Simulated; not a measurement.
# Sr5P3ClO12: checks on the settings of a gradient run

More tests of how the quadrupolar parameters of Sr5P3ClO12 respond to changes of cell, atoms or settings. The cell is an entry of the Crystallography Open Database (COD). Its positions were relaxed in an earlier run. Planned: a check of magnetization; a check of grid with algorithm with beta with ndim.

Computed with an electronic-structure code (DFT, PBE, plane-wave PAW, default files, scalar-relativistic, as far as a step names no other, unless a step's input says otherwise).

### Step 1. The structure to begin with

Symmetry: P6_3/m, No. 176, hexagonal system. The conventional cell has a = 9.859 Å, b = 9.859 Å, c = 7.206 Å, α = 90.00°, β = 90.00°, γ = 120.00°. Sr (site symmetry 3) has 9 O at 2.57 to 2.85 Å as nearest neighbours. Around Sr (site symmetry m) lie 6 O at 2.43 to 2.84 Å and 2 Cl at 3.07 Å. Around P (site symmetry m) lie 4 O at 1.55 to 1.56 Å. Cl (site symmetry -3) has 6 Sr at 3.07 Å as nearest neighbours. O (site symmetry m) has 1 P at 1.56 Å as nearest neighbours. O (site symmetry 1) has 1 P at 1.55 Å as nearest neighbours.

Structure file:

```cif
data_structure
_symmetry_space_group_name_H-M 'P6_3/m'
_symmetry_Int_Tables_number 176
_cell_length_a 9.8590
_cell_length_b 9.8590
_cell_length_c 7.2060
_cell_angle_alpha 90.000
_cell_angle_beta 90.000
_cell_angle_gamma 120.000
_cell_volume 606.58
loop_
_atom_site_label
_atom_site_type_symbol
_atom_site_symmetry_multiplicity
_atom_site_Wyckoff_symbol
_atom_site_fract_x
_atom_site_fract_y
_atom_site_fract_z
_atom_site_occupancy
Sr1 Sr 4 f 0.33333 0.66667 0.00054 1
Sr2 Sr 6 h 0.00905 0.25647 0.25000 1
P1 P 6 h 0.40573 0.37156 0.25000 1
Cl1 Cl 2 b 0.00000 0.00000 0.50000 1
O1 O 6 h 0.33406 0.48078 0.25000 1
O2 O 6 h 0.58833 0.46850 0.25000 1
O3 O 12 i 0.35456 0.26492 0.07548 1
```

The earlier run gave: gap on the mesh 5.29 eV, largest force 0.012 eV/Å, pressure 2.8 GPa.

Like atoms gathered into sites:

| site | atoms | first shell | V_zz (10²¹ V/m²) | η | C_Q (MHz) |
| --- | --- | --- | --- | --- | --- |
| Sr1 | 1, 2, 3, 4 | 9 O at 2.57–2.85 Å | -2.67 | 0.00 | -19.7 (⁸⁷Sr) |
| Sr5 | 5, 6, 7, 8, … | 6 O at 2.43–2.84 Å, 2 Cl at 3.07 Å | -6.14 | 0.40 | -45.3 (⁸⁷Sr) |
| P | 11, 12, 13, 14, … | 4 O at 1.55–1.56 Å | 0.49 | 0.38 | – |
| Cl | 17, 18 | 6 Sr at 3.07 Å | 3.51 | 0.00 | -6.88 (³⁵Cl) |
| O19 | 19, 20, 21, 22, … | 1 P at 1.56 Å; also 3 Sr at 2.57–2.84 Å | 8.42 | 0.21 | -5.21 (¹⁷O) |
| O25 | 25, 26, 27, 28, … | 1 P at 1.56 Å; also 3 Sr at 2.43–2.58 Å | 7.87 | 0.14 | -4.87 (¹⁷O) |
| O31 | 31, 32, 33, 34, … | 1 P at 1.55 Å; also 3 Sr at 2.51–2.85 Å | 7.95 | 0.12 | -4.92 (¹⁷O) |

C_Q = eQV_zz/h, which is 24.18 MHz for Q = 1 b and V_zz = 10²¹ V/m²; η = (V_xx − V_yy)/V_zz. Quadrupole moments are those of Pyykkö's year-2017 table. A dash under C_Q marks elements without a common quadrupolar isotope.

### Step 2. A check on settings: magnetization = spin_polarized: true

File input.yaml:

```yaml
crystal:
  lattice:
    - [9.859, 0.0, 0.0]
    - [-4.9295, 8.5381444559, 0.0]
    - [0.0, 0.0, 7.206]
  atoms:
    - { symbol: Sr, position: [0.3333333333, 0.6666666667, 0.0005447075], spin: 0.2 }
    - { symbol: Sr, position: [0.6666666667, 0.3333333333, 0.5005447075], spin: 0.2 }
    - { symbol: Sr, position: [0.6666666667, 0.3333333333, 0.9994552925], spin: 0.2 }
    - { symbol: Sr, position: [0.3333333333, 0.6666666667, 0.4994552925], spin: 0.2 }
    - { symbol: Sr, position: [0.0090509769, 0.2564719025, 0.25], spin: 0.2 }
    - { symbol: Sr, position: [0.7525790745, 0.0090509769, 0.75], spin: 0.2 }
    - { symbol: Sr, position: [0.7435280975, 0.7525790745, 0.25], spin: 0.2 }
    - { symbol: Sr, position: [0.9909490231, 0.7435280975, 0.75], spin: 0.2 }
    - { symbol: Sr, position: [0.2474209255, 0.9909490231, 0.25], spin: 0.2 }
    - { symbol: Sr, position: [0.2564719025, 0.2474209255, 0.75], spin: 0.2 }
    - { symbol: P, position: [0.4057250604, 0.37156099, 0.25], spin: 0.2 }
    - { symbol: P, position: [0.0341640704, 0.4057250604, 0.75], spin: 0.2 }
    - { symbol: P, position: [0.62843901, 0.0341640704, 0.25], spin: 0.2 }
    - { symbol: P, position: [0.5942749396, 0.62843901, 0.75], spin: 0.2 }
    - { symbol: P, position: [0.9658359296, 0.5942749396, 0.25], spin: 0.2 }
    - { symbol: P, position: [0.37156099, 0.9658359296, 0.75], spin: 0.2 }
    - { symbol: Cl, position: [0.0, 0.0, 0.5], spin: 0.2 }
    - { symbol: Cl, position: [0.0, 0.0, 0.0], spin: 0.2 }
    - { symbol: O, position: [0.334057249, 0.4807780986, 0.25], spin: 0.2 }
    - { symbol: O, position: [0.8532791504, 0.334057249, 0.75], spin: 0.2 }
    - { symbol: O, position: [0.5192219014, 0.8532791504, 0.25], spin: 0.2 }
    - { symbol: O, position: [0.665942751, 0.5192219014, 0.75], spin: 0.2 }
    - { symbol: O, position: [0.1467208496, 0.665942751, 0.25], spin: 0.2 }
    - { symbol: O, position: [0.4807780986, 0.1467208496, 0.75], spin: 0.2 }
    - { symbol: O, position: [0.5883339815, 0.4684952306, 0.25], spin: 0.2 }
    - { symbol: O, position: [0.1198387509, 0.5883339815, 0.75], spin: 0.2 }
    - { symbol: O, position: [0.5315047694, 0.1198387509, 0.25], spin: 0.2 }
    - { symbol: O, position: [0.4116660185, 0.5315047694, 0.75], spin: 0.2 }
    - { symbol: O, position: [0.8801612491, 0.4116660185, 0.25], spin: 0.2 }
    - { symbol: O, position: [0.4684952306, 0.8801612491, 0.75], spin: 0.2 }
    - { symbol: O, position: [0.3545636757, 0.2649188318, 0.0754804163], spin: 0.2 }
    - { symbol: O, position: [0.0896448439, 0.3545636757, 0.5754804163], spin: 0.2 }
    - { symbol: O, position: [0.7350811682, 0.0896448439, 0.0754804163], spin: 0.2 }
    - { symbol: O, position: [0.6454363243, 0.7350811682, 0.5754804163], spin: 0.2 }
    - { symbol: O, position: [0.9103551561, 0.6454363243, 0.0754804163], spin: 0.2 }
    - { symbol: O, position: [0.2649188318, 0.9103551561, 0.5754804163], spin: 0.2 }
    - { symbol: O, position: [0.6454363243, 0.7350811682, 0.9245195837], spin: 0.2 }
    - { symbol: O, position: [0.9103551561, 0.6454363243, 0.4245195837], spin: 0.2 }
    - { symbol: O, position: [0.2649188318, 0.9103551561, 0.9245195837], spin: 0.2 }
    - { symbol: O, position: [0.3545636757, 0.2649188318, 0.4245195837], spin: 0.2 }
    - { symbol: O, position: [0.0896448439, 0.3545636757, 0.9245195837], spin: 0.2 }
    - { symbol: O, position: [0.7350811682, 0.0896448439, 0.4245195837], spin: 0.2 }
kpoints:
  mp_grid: { grid: [3, 3, 3] }
scf:
  occupations: { method: fermi_dirac, width: 0.02 }
hamiltonian:
  xc: pbe
  pseudopotentials: { kind: paw }
output:
  forces: true
  stress: true
  populations: true
  efg:
    quadrupole_moments_barn: { Sr: 0.305, Cl: -0.08112, O: -0.02558 }
    contact_densities: true
magnetization:
  spin_polarized: true
```

Launch:

```
> dft run input.yaml --threads 4 --pin off --max-ram 8192MiB --backend cpu --events-out ev --progress --plain --runs-dir out
```

Log:

```text
Warning: RAYON_NUM_THREADS=4 ignored (pool sized by the plan → 4); use --threads N
Sr: output.efg is read without spin–orbit coupling, which moves field gradients at and beside such atoms by some per cent and up to a factor of two; PAW files take it under magnetization.noncollinear and magnetization.spin_orbit
Engine: dft, x86_64-unknown-linux-gnu
Pseudopotentials: kind: paw
Pseudopotential: Sr, paw, valence charge 10, recommended cutoff 420 eV (normal), Sr.paw
Pseudopotential: P, paw, valence charge 5, recommended cutoff 420 eV (normal), P.paw
Pseudopotential: Cl, paw, valence charge 7, recommended cutoff 420 eV (normal), Cl.paw
Pseudopotential: O, paw, valence charge 6, recommended cutoff 420 eV (normal), O.paw
Functional definition: PBE
  parameter kappa = 0.804
  parameter beta = 0.06672455060314922
  exchange = pbe_x(kappa = kappa, mu = beta*pi^2/3)
  correlation = pbe_c(beta = beta)
Crystal: 42 atoms, lattice volume = 606.584 Å³
Basis set: ecut = 420 eV, 11869 PW (Γ), exchange–correlation on 144×144×100 points (8 copies of the dense FFT grid, shifted against one another)
Bands: 191, of which v1, the nominal top of the filled ones, is band 144 counted from 1 (143 counted from 0)
Symmetry: 12 space group operations
Space group: P63/m (ITA 176), of the structure as read, at distance tolerance 8.5e-5 Å
Magnetic group: BNS 176.143 (UNI 1373), of the structure as read, at distance tolerance 8.5e-5 Å
k-points: 6 of 27
Non-local potential: Sr, projectors of the file, l = 0: 3, l = 1: 2, l = 2: 2
Non-local potential: P, projectors of the file, l = 0: 2, l = 1: 2, l = 2: 2
Non-local potential: Cl, projectors of the file, l = 0: 2, l = 1: 2, l = 2: 2
Non-local potential: O, projectors of the file, l = 0: 2, l = 1: 2, l = 2: 1
PAW form: soft (Blöchl's): semilocal exchange-correlation on the pseudo side does not see the compensation charge
PAW one-centre angular grid: Sr, 110 points (default); XC on 64 Gauss nodes
PAW one-centre angular grid: P, 110 points (default); XC on 64 Gauss nodes
PAW one-centre angular grid: Cl, 110 points (default); XC on 64 Gauss nodes
PAW one-centre angular grid: O, 110 points (default); XC on 64 Gauss nodes
Initial density: superposition of atomic densities (chi_scale 0.1, normalization cell, long waves kept (reshape's long-wave potential 0.19 eV rms))
Starting moments: Σ|m| = 8.4 μB on 42 of 42 sites
Initial wavefunctions: pseudopotential atomic-orbital guess
Functional: x = pbe(κ = 0.804, μ = 0.2195149727645171), c = pbe(β = 0.06672455060314922)
SCF iter   1: F=—  HF=-55831.441323 eV  |F-HF|=—  |Δ(HF+E_count)|=         —  Δρ=4.04e-2 (↑3.23e-2 ↓4.04e-2)  dr2=4.71e1  dr2_m=9.84e-1  M=0.000 μB ∫|m|=0.740 μB  β_m=0.30  ethr=3.10e-3  ⟨swp⟩=12.7  Hψ=14138  notcnv=0  defer=101
preconditioner: auto → Resta (q_TF=auto, 2.410 Å⁻¹)  ε∞=3.5  [insulator: Δε(μ)=4.481 eV  Ē_g=15.504 eV  σ=0.020 eV  W_gap=1.00  n_scr=148 (ndim 8)  ℏωp=24.7 eV  f_vac=0.000  D(μ)=0.00/eV (n_scr^D=0)  ε∞_Penn≈3.5]
spin=Collinear: Resta preconditioning applied to the charge; magnetization (m = ρ↑ − ρ↓) channel mixes plain (no charge-response kernel on spin).
SCF iter   2: F=—  HF=-55822.455955 eV  |F-HF|=—  |Δ(HF+E_count)|=    8.99e0  Δρ=2.70e-2 (↑2.33e-2 ↓2.70e-2)  dr2=2.16e1  dr2_m=5.10e-1  M=0.000 μB ∫|m|=0.558 μB  β_m=0.30  ethr=3.10e-3  ⟨swp⟩=3.9  Hψ=3759  notcnv=0  defer=486
SCF iter   3: F=—  HF=-55815.770889 eV  |F-HF|=—  |Δ(HF+E_count)|=    6.69e0  Δρ=1.24e-2 (↑1.24e-2 ↓9.76e-3)  dr2=1.49e0  dr2_m=2.66e-1  M=0.000 μB ∫|m|=0.405 μB  β_m=0.30  ethr=3.10e-3  ⟨swp⟩=5.6  Hψ=4259  notcnv=0  defer=486
[... 5 lines left out ...]
spin-set hold released at iteration 7 (site moments contracting): the magnetisation degrees of freedom join the quasi-Newton model from the next iteration; the mixer history was flushed
[... 5 lines left out ...]
SCF iter  13: F=—  HF=-55815.830041 eV  |F-HF|=—  |Δ(HF+E_count)|=   8.18e-8  Δρ=2.70e-6 (↑2.70e-6 ↓2.52e-6)  dr2=1.23e-7  dr2_m=3.42e-9  M=0.000 μB ∫|m|=0.000 μB  β_m=0.79  ethr=3.47e-11  ⟨swp⟩=24.7  Hψ=20244  notcnv=0
[... 77 lines left out ...]
  atom  24  O  V_zz =    +8.424797   η = 0.2054   by run symmetry: allowed   C_q = -5.2109 MHz
            electrostatic potential = -623.162942 V   contact ρ = 2156.305752 e/Å³   contact ρ_s (e/Å³): all electrons -0.000004, valence -0.000005
  atom  25  O  V_zz =    +7.866877   η = 0.1360   by run symmetry: allowed   C_q = -4.8658 MHz
            electrostatic potential = -623.296858 V   contact ρ = 2156.344887 e/Å³   contact ρ_s (e/Å³): all electrons -0.000004, valence -0.000005
  atom  26  O  V_zz =    +7.866877   η = 0.1360   by run symmetry: allowed   C_q = -4.8658 MHz
            electrostatic potential = -623.296858 V   contact ρ = 2156.344887 e/Å³   contact ρ_s (e/Å³): all electrons -0.000004, valence -0.000005
  atom  27  O  V_zz =    +7.866877   η = 0.1360   by run symmetry: allowed   C_q = -4.8658 MHz
            electrostatic potential = -623.296858 V   contact ρ = 2156.344887 e/Å³   contact ρ_s (e/Å³): all electrons -0.000004, valence -0.000005
  atom  28  O  V_zz =    +7.866877   η = 0.1360   by run symmetry: allowed   C_q = -4.8658 MHz
            electrostatic potential = -623.296858 V   contact ρ = 2156.344887 e/Å³   contact ρ_s (e/Å³): all electrons -0.000004, valence -0.000005
  atom  29  O  V_zz =    +7.866877   η = 0.1360   by run symmetry: allowed   C_q = -4.8658 MHz
            electrostatic potential = -623.296858 V   contact ρ = 2156.344887 e/Å³   contact ρ_s (e/Å³): all electrons -0.000004, valence -0.000005
  atom  30  O  V_zz =    +7.866877   η = 0.1360   by run symmetry: allowed   C_q = -4.8658 MHz
            electrostatic potential = -623.296858 V   contact ρ = 2156.344887 e/Å³   contact ρ_s (e/Å³): all electrons -0.000004, valence -0.000005
  atom  31  O  V_zz =    +7.947178   η = 0.1182   by run symmetry: allowed   C_q = -4.9155 MHz
            electrostatic potential = -623.452781 V   contact ρ = 2156.571632 e/Å³   contact ρ_s (e/Å³): all electrons -0.000004, valence -0.000005
  atom  32  O  V_zz =    +7.947178   η = 0.1182   by run symmetry: allowed   C_q = -4.9155 MHz
            electrostatic potential = -623.452781 V   contact ρ = 2156.571632 e/Å³   contact ρ_s (e/Å³): all electrons -0.000004, valence -0.000005
  atom  33  O  V_zz =    +7.947178   η = 0.1182   by run symmetry: allowed   C_q = -4.9155 MHz
            electrostatic potential = -623.452781 V   contact ρ = 2156.571632 e/Å³   contact ρ_s (e/Å³): all electrons -0.000004, valence -0.000005
  atom  34  O  V_zz =    +7.947178   η = 0.1182   by run symmetry: allowed   C_q = -4.9155 MHz
            electrostatic potential = -623.452781 V   contact ρ = 2156.571632 e/Å³   contact ρ_s (e/Å³): all electrons -0.000004, valence -0.000005
  atom  35  O  V_zz =    +7.947178   η = 0.1182   by run symmetry: allowed   C_q = -4.9155 MHz
            electrostatic potential = -623.452781 V   contact ρ = 2156.571632 e/Å³   contact ρ_s (e/Å³): all electrons -0.000004, valence -0.000005
  atom  36  O  V_zz =    +7.947178   η = 0.1182   by run symmetry: allowed   C_q = -4.9155 MHz
            electrostatic potential = -623.452781 V   contact ρ = 2156.571632 e/Å³   contact ρ_s (e/Å³): all electrons -0.000004, valence -0.000005
  atom  37  O  V_zz =    +7.947178   η = 0.1182   by run symmetry: allowed   C_q = -4.9155 MHz
            electrostatic potential = -623.452781 V   contact ρ = 2156.571632 e/Å³   contact ρ_s (e/Å³): all electrons -0.000004, valence -0.000005
  atom  38  O  V_zz =    +7.947178   η = 0.1182   by run symmetry: allowed   C_q = -4.9155 MHz
            electrostatic potential = -623.452781 V   contact ρ = 2156.571632 e/Å³   contact ρ_s (e/Å³): all electrons -0.000004, valence -0.000005
  atom  39  O  V_zz =    +7.947178   η = 0.1182   by run symmetry: allowed   C_q = -4.9155 MHz
            electrostatic potential = -623.452781 V   contact ρ = 2156.571632 e/Å³   contact ρ_s (e/Å³): all electrons -0.000004, valence -0.000005
  atom  40  O  V_zz =    +7.947178   η = 0.1182   by run symmetry: allowed   C_q = -4.9155 MHz
            electrostatic potential = -623.452781 V   contact ρ = 2156.571632 e/Å³   contact ρ_s (e/Å³): all electrons -0.000004, valence -0.000005
  atom  41  O  V_zz =    +7.947178   η = 0.1182   by run symmetry: allowed   C_q = -4.9155 MHz
            electrostatic potential = -623.452781 V   contact ρ = 2156.571632 e/Å³   contact ρ_s (e/Å³): all electrons -0.000004, valence -0.000005
  atom  42  O  V_zz =    +7.947178   η = 0.1182   by run symmetry: allowed   C_q = -4.9155 MHz
            electrostatic potential = -623.452781 V   contact ρ = 2156.571632 e/Å³   contact ρ_s (e/Å³): all electrons -0.000004, valence -0.000005
--- Band table (eV; the first three rows and the last of 12) ---
[... 4 lines left out ...]
--- Löwdin populations: 42 sites ---
  site symbol       q [e]    m [muB]
[... 42 lines left out ...]
  spilling = 0.014897 (of n_electrons = 288.000000)
```

Wall time 44 s (4 threads of an x86-64 CPU, shared host); peak memory 3.1 GiB.

State: gap on the mesh 5.29 eV, largest force 0.013 eV/Å, pressure 2.8 GPa.

Beside the values of step 1 (V_zz in 10²¹ V/m²):

```tsv
site	atoms	V_zz, PBE relaxed	V_zz, new settings	η, PBE relaxed	η, new settings
Sr1	1, 2, 3, …	-2.67	-2.67	0.00	0.00
Sr5	5, 6, 7, …	-6.14	-6.14	0.40	0.40
P	11, 12, 13, …	0.49	0.49	0.38	0.38
Cl	17, 18	3.51	3.51	0.00	0.00
O19	19, 20, 21, …	8.42	8.42	0.21	0.21
O25	25, 26, 27, …	7.87	7.87	0.14	0.14
O31	31, 32, 33, …	7.95	7.95	0.12	0.12
```

The sizes of the gradients above 0.15 moved by less than 0.1 % at any site. The free energy stayed within 0.1 meV/atom.

[end of part 1 of 2]
